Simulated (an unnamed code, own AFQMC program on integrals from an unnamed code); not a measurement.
# CH₂Ge (singlet): quantum Monte Carlo beside coupled cluster at distance Ge1–C2 = 2.995 Å, cc-pVDZ

Aim: compute CH₂Ge (singlet) with auxiliary-field quantum Monte Carlo on the same integrals as coupled cluster, and set the energies side by side.

Computed with the unnamed code, Gaussian basis, and an in-house AFQMC program on its integrals; all values are calculated. Level: cc-pVDZ, frozen cores.

To be run: PBE (unrestricted); r2SCAN (unrestricted); PBE0 (unrestricted); B3LYP (unrestricted); wB97M-V (unrestricted); B2PLYP (unrestricted); CCSD(T) on RHF; CCSDT(Q) on RHF; Phaseless AFQMC, CISD trial on RHF; Phaseless AFQMC, single-determinant trial on RHF; UHF; CCSD(T) on UHF; CCSDT(Q) on UHF; Phaseless AFQMC, CISD trial on UHF; Phaseless AFQMC, single-determinant trial on UHF.

4 further runs of the same task are left out: 4 that didn't finish. Runs told in other sessions of the task aren't counted.

## (1) The geometry

The geometry derives from a PBE0/def2-TZVP stationary point (not a proven minimum). One bond is set to the value named and the two fragments are kept rigid. No spin-orbit coupling is included. The filled d shell of Ge may be among the frozen orbitals whatever the setting's name suggests.

4 atoms, charge 0, spin multiplicity 1.

Atoms are counted from 1 here; the program's logs count them from 0.

Bond lengths: Ge1–H3 1.529 Å, Ge1–H4 1.529 Å. Angles: H3–Ge1–H4 115.5°.

## (2) PBE (unrestricted)

Contents of in.yaml:

```yaml
crystal:
  periodic: [false, false, false]
  atoms:
    - {symbol: Ge, position_ang: [0.000000, 0.000000, 0.396079]}
    - {symbol: C, position_ang: [0.000000, 0.000000, -2.598921]}
    - {symbol: H, position_ang: [0.000000, 1.293054, 1.212231]}
    - {symbol: H, position_ang: [0.000000, -1.293054, 1.212231]}
basis:
  gaussian: {orbitals: cc-pVDZ}
magnetization: {spin_polarized: true, initial_magnetization: 0}
hamiltonian: {xc: {name: PBE}}
output: {orbitals: {seedname: orbitals}}
```

The run is started by

```console
$ dft run in.yaml --threads 1 --pin off --events-out ev --progress --plain --max-ram 1382MiB
```

The log of the run:

```text
Functional definition: PBE
  name "PBE"
  cite "Perdew, Burke & Ernzerhof, Phys. Rev. Lett. 77, 3865 (1996) doi:10.1103/PhysRevLett.77.3865"
  parent pbe
  parameter kappa = 0.804
  parameter beta = 0.06672455060314922
  exchange = pbe_x(kappa = kappa, mu = beta*pi^2/3)
  correlation = pbe_c(beta = beta)
671 factors; their error is unknown
mean field evaluation 1: about -57564.6004 eV, gradient 1.8e1 eV
mean field evaluation 2: about -57533.0251 eV, gradient 4.1e1 eV
mean field evaluation 4: about -57556.3168 eV, gradient 3.1e1 eV
mean field evaluation 8: about -57567.3377 eV, gradient 7.4e-4 eV
mean field evaluation 16: about -57567.4207 eV, gradient 8.4e-1 eV
mean field evaluation 32: about -57568.1329 eV, gradient 1.7e-2 eV
mean field evaluation 64: about -57567.2001 eV, gradient 8.7e0 eV
mean field evaluation 96: about -57567.6782 eV, gradient 8.3e-2 eV
mean field evaluation 128: about -57567.7376 eV, gradient 1.2e0 eV
mean field evaluation 160: about -57567.8379 eV, gradient 6.1e0 eV
mean field evaluation 192: about -57568.0441 eV, gradient 2.9e0 eV
mean field -57568.13304841 eV, -2115.5898684469 hartree, gradient 8.8e-6 eV, S^2 1.024737; 18 other end points of the search recorded, 0 dependent functions left out
reference -57568.13307876 eV, -2115.5898695623 hartree; 20, 20 occupied and 31, 31 virtual orbitals, 671 factors
Total energy: -57568.13307876 eV, -2115.5898695623 hartree
```

Wall time 8 s (1 thread of Intel Xeon 6975P-C (Granite Rapids), shared host).

From the report: ⟨S²⟩ of the determinant 1.025 (pure singlet: 0.00). The determinant of PBE (⟨S²⟩ 1.02) is far from a pure spin state, so its energy mixes those of several spin states; that is harmless only where they are near-degenerate.

## (3) r2SCAN (unrestricted)

Changes to in.yaml since step 2:

```diff
@@ -10,3 +10,2 @@
 magnetization: {spin_polarized: true, initial_magnetization: 0}
-hamiltonian: {xc: {name: PBE}}
-output: {orbitals: {seedname: orbitals}}
+hamiltonian: {xc: {name: r2SCAN}}
```

Same command.

The log of the run (excerpt; [...] marks lines left out):

```text
Functional definition: r2SCAN
  name "r2SCAN"
  cite "Furness, Kaplan, Ning, Perdew & Sun, J. Phys. Chem. Lett. 11, 8208 (2020) doi:10.1021/acs.jpclett.0c02405"
  cite "Furness, Kaplan, Ning, Perdew & Sun, J. Phys. Chem. Lett. 11, 9248 (2020) doi:10.1021/acs.jpclett.0c03077"
  parent r2scan
[...]
671 factors; their error is unknown
[...]
mean field -57577.11288141 eV, -2115.9198712231 hartree, gradient 2.3e-6 eV, S^2 1.322357; 15 other end points of the search recorded, 0 dependent functions left out
reference -57577.11289128 eV, -2115.9198715858 hartree; 20, 20 occupied and 31, 31 virtual orbitals, 671 factors
Total energy: -57577.11289128 eV, -2115.9198715858 hartree
```

Run time: 17 s. Hardware: 1 thread of Intel Xeon 6975P-C (Granite Rapids), shared host.

From the report: ⟨S²⟩ of the determinant 1.322 (pure singlet: 0.00). The determinant of r2SCAN (⟨S²⟩ 1.32) is far from a pure spin state, so its energy mixes those of several spin states; that is harmless only where they are near-degenerate.

## (4) PBE0 (unrestricted)

Changes to in.yaml since step 3:

```diff
@@ -10,2 +10,3 @@
 magnetization: {spin_polarized: true, initial_magnetization: 0}
-hamiltonian: {xc: {name: r2SCAN}}
+hamiltonian: {xc: {name: PBE0}}
+output: {orbitals: {seedname: orbitals}}
```

Launched as before.

The log of the run (excerpt; [...] marks lines left out):

```text
Functional definition: PBE0
  name "PBE0"
  cite "Adamo & Barone, J. Chem. Phys. 110, 6158 (1999) doi:10.1063/1.478522"
  cite "Perdew, Burke & Ernzerhof, Phys. Rev. Lett. 77, 3865 (1996) doi:10.1103/PhysRevLett.77.3865"
  parent pbe
[...]
546 factors; integrals over basis functions are off by at most 1.2e-3 eV
[...]
mean field -57569.45213511 eV, -2115.6383439891 hartree, gradient 7.4e-6 eV, S^2 1.005345; 8 other end points of the search recorded, 0 dependent functions left out
reference -57569.45215789 eV, -2115.6383448263 hartree; 20, 20 occupied and 31, 31 virtual orbitals, 546 factors
Total energy: -57569.45215789 eV, -2115.6383448263 hartree
```

Run time: 8 s. Hardware: 1 thread of Intel Xeon 6975P-C (Granite Rapids), shared host.

From the report: ⟨S²⟩ of the determinant 1.005 (pure singlet: 0.00). The determinant of PBE0 (⟨S²⟩ 1.01) is far from a pure spin state, so its energy mixes those of several spin states; that is harmless only where they are near-degenerate.

## (5) B3LYP (unrestricted)

Changes to in.yaml since step 4:

```diff
@@ -10,3 +10,2 @@
 magnetization: {spin_polarized: true, initial_magnetization: 0}
-hamiltonian: {xc: {name: PBE0}}
-output: {orbitals: {seedname: orbitals}}
+hamiltonian: {xc: {name: B3LYP}}
```

The command is unchanged.

The log of the run (excerpt; [...] marks lines left out):

```text
Functional definition: B3LYP
  name "B3LYP"
  cite "Stephens, Devlin, Chabalowski & Frisch, J. Phys. Chem. 98, 11623 (1994) doi:10.1021/j100096a001"
  cite "Becke, Phys. Rev. A 38, 3098 (1988) doi:10.1103/PhysRevA.38.3098"
  cite "Lee, Yang & Parr, Phys. Rev. B 37, 785 (1988) doi:10.1103/PhysRevB.37.785"
  cite "Vosko, Wilk & Nusair, Can. J. Phys. 58, 1200 (1980) doi:10.1139/p80-159"
[...]
546 factors; integrals over basis functions are off by at most 1.2e-3 eV
[...]
mean field -57579.56896900 eV, -2116.0101307771 hartree, gradient 8.0e-6 eV, S^2 1.004492; 8 other end points of the search recorded, 0 dependent functions left out
reference -57579.56918044 eV, -2116.0101385475 hartree; 20, 20 occupied and 31, 31 virtual orbitals, 546 factors
Total energy: -57579.56918044 eV, -2116.0101385475 hartree
```

Wall time 6 s (1 thread of Intel Xeon 6975P-C (Granite Rapids), shared host).

From the report: ⟨S²⟩ of the determinant 1.004 (pure singlet: 0.00). The determinant of B3LYP (⟨S²⟩ 1.00) is far from a pure spin state, so its energy mixes those of several spin states; that is harmless only where they are near-degenerate.

## (6) wB97M-V (unrestricted)

Changes to in.yaml since step 5:

```diff
@@ -10,2 +10,3 @@
 magnetization: {spin_polarized: true, initial_magnetization: 0}
-hamiltonian: {xc: {name: B3LYP}}
+hamiltonian: {xc: {name: wB97M-V}}
+output: {orbitals: {seedname: orbitals}}
```

The command is unchanged.

The log of the run (excerpt; [...] marks lines left out):

```text
Functional definition: wB97M-V
  name "wB97M-V"
  cite "Mardirossian & Head-Gordon, J. Chem. Phys. 144, 214110 (2016) doi:10.1063/1.4952647"
  cite "Becke, J. Chem. Phys. 107, 8554 (1997) doi:10.1063/1.475007"
  cite "Vydrov & Van Voorhis, J. Chem. Phys. 133, 244103 (2010) doi:10.1063/1.3521275"
  # Of w^i u^j: cxij and so on, Table III.
[...]
  gx(w, u) = 1 - cx + cx01*u + cx10*w
  gss(w, u) = css00 + css04*u^4 + css10*w + css20*w^2 + css43*w^4*u^3
  gos(w, u) = cos00 + cos10*w + (cos20 + cos21*u)*w^2 + (cos60 + cos61*u)*w^6
[...]
      + integral(e_c_pw_mod_opposite_spin*gos(b97_w_opposite, b97_u_opposite)) + vv10(b, c)
546 factors; integrals over basis functions are off by at most 1.2e-3 eV
161 factors; integrals over basis functions are off by at most 4.2e-5 eV
[...]
mean field -57574.01030912 eV, -2115.8058537942 hartree, gradient 5.1e-6 eV, S^2 1.001509; 13 other end points of the search recorded, 0 dependent functions left out
reference -57574.01034333 eV, -2115.8058550516 hartree; 20, 20 occupied and 31, 31 virtual orbitals, 546 factors
Total energy: -57574.01034333 eV, -2115.8058550516 hartree
```

Run time: 63 s. Hardware: 1 thread of Intel Xeon 6975P-C (Granite Rapids), shared host; peak memory 0.27 GiB.

From the report: ⟨S²⟩ of the determinant 1.002 (pure singlet: 0.00). The determinant of wB97M-V (⟨S²⟩ 1.00) is far from a pure spin state, so its energy mixes those of several spin states; that is harmless only where they are near-degenerate.

## (7) B2PLYP (unrestricted)

Changes to in.yaml since step 6:

```diff
@@ -10,3 +10,3 @@
 magnetization: {spin_polarized: true, initial_magnetization: 0}
-hamiltonian: {xc: {name: wB97M-V}}
-output: {orbitals: {seedname: orbitals}}
+hamiltonian: {xc: {name: B2PLYP}}
+correlation: {electrons: outside_noble_gas}
```

Same command.

The log of the run (excerpt; [...] marks lines left out):

```text
Functional definition: B2PLYP
  name "B2PLYP"
  cite "Grimme, J. Chem. Phys. 124, 034108 (2006) doi:10.1063/1.2148954"
  cite "Becke, Phys. Rev. A 38, 3098 (1988) doi:10.1103/PhysRevA.38.3098"
  cite "Lee, Yang & Parr, Phys. Rev. B 37, 785 (1988) doi:10.1103/PhysRevB.37.785"
[...]
546 factors; integrals over basis functions are off by at most 1.2e-3 eV
[...]
mean field -57564.10262547 eV, -2115.4417531357 hartree, gradient 1.3e-10 eV, S^2 1.069939; 10 other end points of the search recorded, 0 dependent functions left out
15 core orbitals not correlated: weight in the atoms' cores, before any rotation towards them, 0.999 or more for the frozen orbitals, at most 0.001 for the correlated occupied ones
reference -57564.10276008 eV, -2115.4417580825 hartree; 5, 5 occupied and 31, 31 virtual orbitals, 546 factors
second order -4.85400662 eV of doubles, -0.00000000 eV of singles
Total energy: -57565.41334186 eV, -2115.4899210749 hartree
```

Run time: 13 s. Hardware: 1 thread of Intel Xeon 6975P-C (Granite Rapids), shared host.

From the report: ⟨S²⟩ of the determinant 1.070 (pure singlet: 0.00). The determinant of B2PLYP (⟨S²⟩ 1.07) is far from a pure spin state, so its energy mixes those of several spin states; that is harmless only where they are near-degenerate.

## (8) CCSD(T) on RHF

Changes to in.yaml since step 7:

```diff
@@ -9,4 +9,3 @@
   gaussian: {orbitals: cc-pVDZ}
-magnetization: {spin_polarized: true, initial_magnetization: 0}
-hamiltonian: {xc: {name: B2PLYP}}
-correlation: {electrons: outside_noble_gas}
+magnetization: {spin_polarized: false}
+correlation: {method: ccsd_t, electrons: outside_noble_gas, hamiltonian_folder: ham}
```

Launched as before.

The log of the run (excerpt; [...] marks lines left out):

```text
Functional definition: HF
  name "HF"
  cite "Fock, Z. Phys. 61, 126 (1930) doi:10.1007/BF01340294"
  parent pbe
[...]
546 factors; integrals over basis functions are off by at most 1.2e-3 eV
[...]
mean field -57525.86502172 eV, -2114.0365471163 hartree, gradient 2.0e-6 eV, S^2 0.000000; 12 other end points of the search recorded, 0 dependent functions left out; unrestricted orbitals would lower it
[...]
determinant -57525.86502172 eV, -2114.0365471163 hartree, with singles and doubles -57531.73077097 eV, -2114.2521094254 hartree
determinant -57525.80092359 eV, -2114.0341915536 hartree, with singles and doubles -57531.52259926 eV, -2114.2444592560 hartree
determinant -57524.45124302 eV, -2113.9845917074 hartree, with singles and doubles -57530.36339160 eV, -2114.2018591604 hartree
determinant -57525.86502172 eV, -2114.0365471163 hartree, with singles and doubles -57532.12555183 eV, -2114.2666173546 hartree
determinant -57525.80092359 eV, -2114.0341915536 hartree, with singles and doubles -57531.59310196 eV, -2114.2470501825 hartree
[...]
unrestricted determinant -57528.09744906 eV, -2114.1185873079 hartree, S^2 1.8534
15 core orbitals not correlated: weight in the atoms' cores, before any rotation towards them, 0.999 or more for the frozen orbitals, at most 0.000 for the correlated occupied ones
reference -57525.86502172 eV, -2114.0365471163 hartree; 5, 5 occupied and 31, 31 virtual orbitals, 546 factors
second order -4.25753994 eV of doubles, -0.00000000 eV of singles
cycle   1  -6.26052684 eV  change    3.3e-6 eV  update   2.7e-6
[...]
cycle   5  -6.26053212 eV  change   -3.1e-6 eV  update   9.1e-7
perturbative correction -0.82429947 eV, -0.0302924469 hartree
WARN: the results are in doubt because among natural orbitals the method converges to other amplitudes
Total energy: -57532.94985331 eV, -2114.2969098752 hartree
In doubt: among natural orbitals the method converges to other amplitudes
```

It took 7 s on 1 thread of Intel Xeon 6975P-C (Granite Rapids), shared host.

From the report: correlation -7.0848 eV; T1 0.155; largest double amplitude 0.35. Mind the lines of doubt at the end of the log.

This run also writes the integrals to the folder ham.

## (9) CCSDT(Q) on RHF

Changes to in.yaml since step 8:

```diff
@@ -10,2 +10,2 @@
 magnetization: {spin_polarized: false}
-correlation: {method: ccsd_t, electrons: outside_noble_gas, hamiltonian_folder: ham}
+correlation: {method: ccsdt_q, electrons: outside_noble_gas}
```

The command is unchanged.

The log of the run (excerpt; [...] marks lines left out):

```text
Functional definition: HF
  name "HF"
  cite "Fock, Z. Phys. 61, 126 (1930) doi:10.1007/BF01340294"
  parent pbe
[...]
980 factors; integrals over basis functions are off by at most 1.1e-7 eV
[...]
mean field -57525.86510706 eV, -2114.0365502525 hartree, gradient 1.8e-6 eV, S^2 0.000000; 13 other end points of the search recorded, 0 dependent functions left out; unrestricted orbitals would lower it
determinant -57525.86510706 eV, -2114.0365502525 hartree, with singles and doubles -57531.73087072 eV, -2114.2521130910 hartree
determinant -57525.80100373 eV, -2114.0341944987 hartree, with singles and doubles -57531.52269838 eV, -2114.2444628988 hartree
determinant -57524.45131615 eV, -2113.9845943948 hartree, with singles and doubles -57530.36348026 eV, -2114.2018624185 hartree
determinant -57525.86510706 eV, -2114.0365502525 hartree, with singles and doubles -57532.12562933 eV, -2114.2666202025 hartree
determinant -57525.80100373 eV, -2114.0341944987 hartree, with singles and doubles -57531.59320881 eV, -2114.2470541093 hartree
[...]
unrestricted determinant -57528.09752728 eV, -2114.1185901826 hartree, S^2 1.8534
15 core orbitals not correlated: weight in the atoms' cores, before any rotation towards them, 0.999 or more for the frozen orbitals, at most 0.000 for the correlated occupied ones
reference -57525.86510706 eV, -2114.0365502525 hartree; 5, 5 occupied and 31, 31 virtual orbitals, 980 factors
second order -4.25759045 eV of doubles, -0.00000000 eV of singles
cycle   1  -5.19009011 eV  change   -9.3e-1 eV  update   1.0e-1
[...]
perturbative correction -0.03975737 eV, -0.0014610564 hartree
the amplitudes ended above the screening CCSD energy; trying again from the screening CCSD amplitudes
[...]
cycle  23  -6.05593299 eV  change   -4.6e-7 eV  update   2.9e-7
WARN: the amplitudes ended 0.205 eV above the screening CCSD of this reference; another start, from that CCSD's amplitudes, converged but did not end clearly lower
WARN: the results are in doubt because among natural orbitals full CI differs from the method by -1.072 eV
Total energy: -57531.96079805 eV, -2114.2605627646 hartree
In doubt: among natural orbitals full CI differs from the method by -1.072 eV
```

It took 23 s on 1 thread of Intel Xeon 6975P-C (Granite Rapids), shared host.

From the report: correlation -6.0957 eV; T1 0.101; largest double amplitude 1.34. Mind the lines of doubt at the end of the log.

## (10) Phaseless AFQMC, CISD trial on RHF

It reads the integrals that the CCSD(T) run on this determinant wrote.

The run is started by

```console
$ afqmc ham --method phaseless --trial cisd --walkers 60 --populations 1 --least-time 40 --time-step 0.005 --steps-per-block 50 --equilibration-blocks 40 --max-blocks 300 --target-error 0.00076 --factor-cut 1e-05 --seed 5789 --release-times 0.24,0.51,0.99,1.62,2.4 --release-step 0.03 --release-every 4 --taylor-order 6
```

The log of the run:

```text
orbitals 36  electrons 5 5  factors 265 of 546
reference energy -2114.03654712 Eh
CCSD correlation -0.23007033 Eh in 25 cycles, weight of the determinant in the CISD state 0.4182
energy of the start -2114.266617 Eh
 block  time / (1/Eh)  mean weight  energy / Eh
     1     0.250  1.0007  -2114.262332
     2     0.500  1.0016  -2114.262758
     3     0.750  1.0010  -2114.262396
     4     1.000  1.0015  -2114.261896
     5     1.250  1.0007  -2114.261399
     6     1.500  1.0025  -2114.263420
     7     1.750  0.9994  -2114.263811
     8     2.000  0.9995  -2114.269300
     9     2.250  1.0002  -2114.269142
    10     2.500  0.9996  -2114.268107
    17     4.250  1.0003  -2114.271568
    25     6.250  1.0016  -2114.276568
    33     8.250  1.0006  -2114.296064
    41    10.250  0.9987  -2114.289154
    49    12.250  1.0002  -2114.296157
    57    14.250  0.9992  -2114.286713
    65    16.250  1.0007  -2114.300330
    73    18.250  1.0008  -2114.287073
    81    20.250  1.0002  -2114.278342
    89    22.250  0.9985  -2114.288200
    97    24.250  0.9995  -2114.268397
   105    26.250  1.0001  -2114.286896
   113    28.250  0.9987  -2114.276563
   121    30.250  0.9956  -2114.320263
   129    32.250  1.0003  -2114.308410
   137    34.250  0.9993  -2114.316287
   145    36.250  1.0033  -2114.272209
   153    38.250  0.9990  -2114.283279
   161    40.250  0.9995  -2114.274638
   169    42.250  1.0000  -2114.280330
   177    44.250  1.0020  -2114.262994
   185    46.250  1.0010  -2114.294389
   193    48.250  1.0033  -2114.309454
   201    50.250  1.0004  -2114.339851
   209    52.250  0.9955  -2114.298534
   217    54.250  0.9993  -2114.286535
   225    56.250  1.0021  -2114.286319
   233    58.250  0.9986  -2114.298425
   241    60.250  0.9973  -2114.276135
   249    62.250  1.0024  -2114.275921
   257    64.250  1.0018  -2114.273743
   265    66.250  1.0016  -2114.268369
   273    68.250  0.9977  -2114.287963
   281    70.250  0.9991  -2114.272535
   289    72.250  1.0025  -2114.287775
   297    74.250  1.0001  -2114.294720
   305    76.250  1.0024  -2114.278044
   313    78.250  0.9994  -2114.268227
   321    80.250  1.0020  -2114.276533
   329    82.250  0.9997  -2114.278812
   337    84.250  0.9992  -2114.295289
blocks merged  error / Eh  count
     1  0.000868  300
     2  0.001100  150
     4  0.001434  75
     8  0.001814  37
    16  0.002172  18
    32  0.002817  9
released: time / (1/Eh)  energy / Eh  error  mean overlap
  0.24  -2114.286509  0.002299  1.0013
  0.51  -2114.288668  0.002310  0.9987
  0.99  -2114.289880  0.002678  0.9971
  1.62  -2114.293783  0.002612  0.9821
  2.40  -2114.284719  0.004088  1.0112
energy -2114.285325 +/- 0.002172 Eh
```

Energy -57532.6346 ± 0.0591 eV. Caveats: constraint bias not in the error; error above the target; other amplitudes. The error still grows with block length (0.0494 to 0.0766 eV), so the bar may be too small.

[end of part 1 of 2]
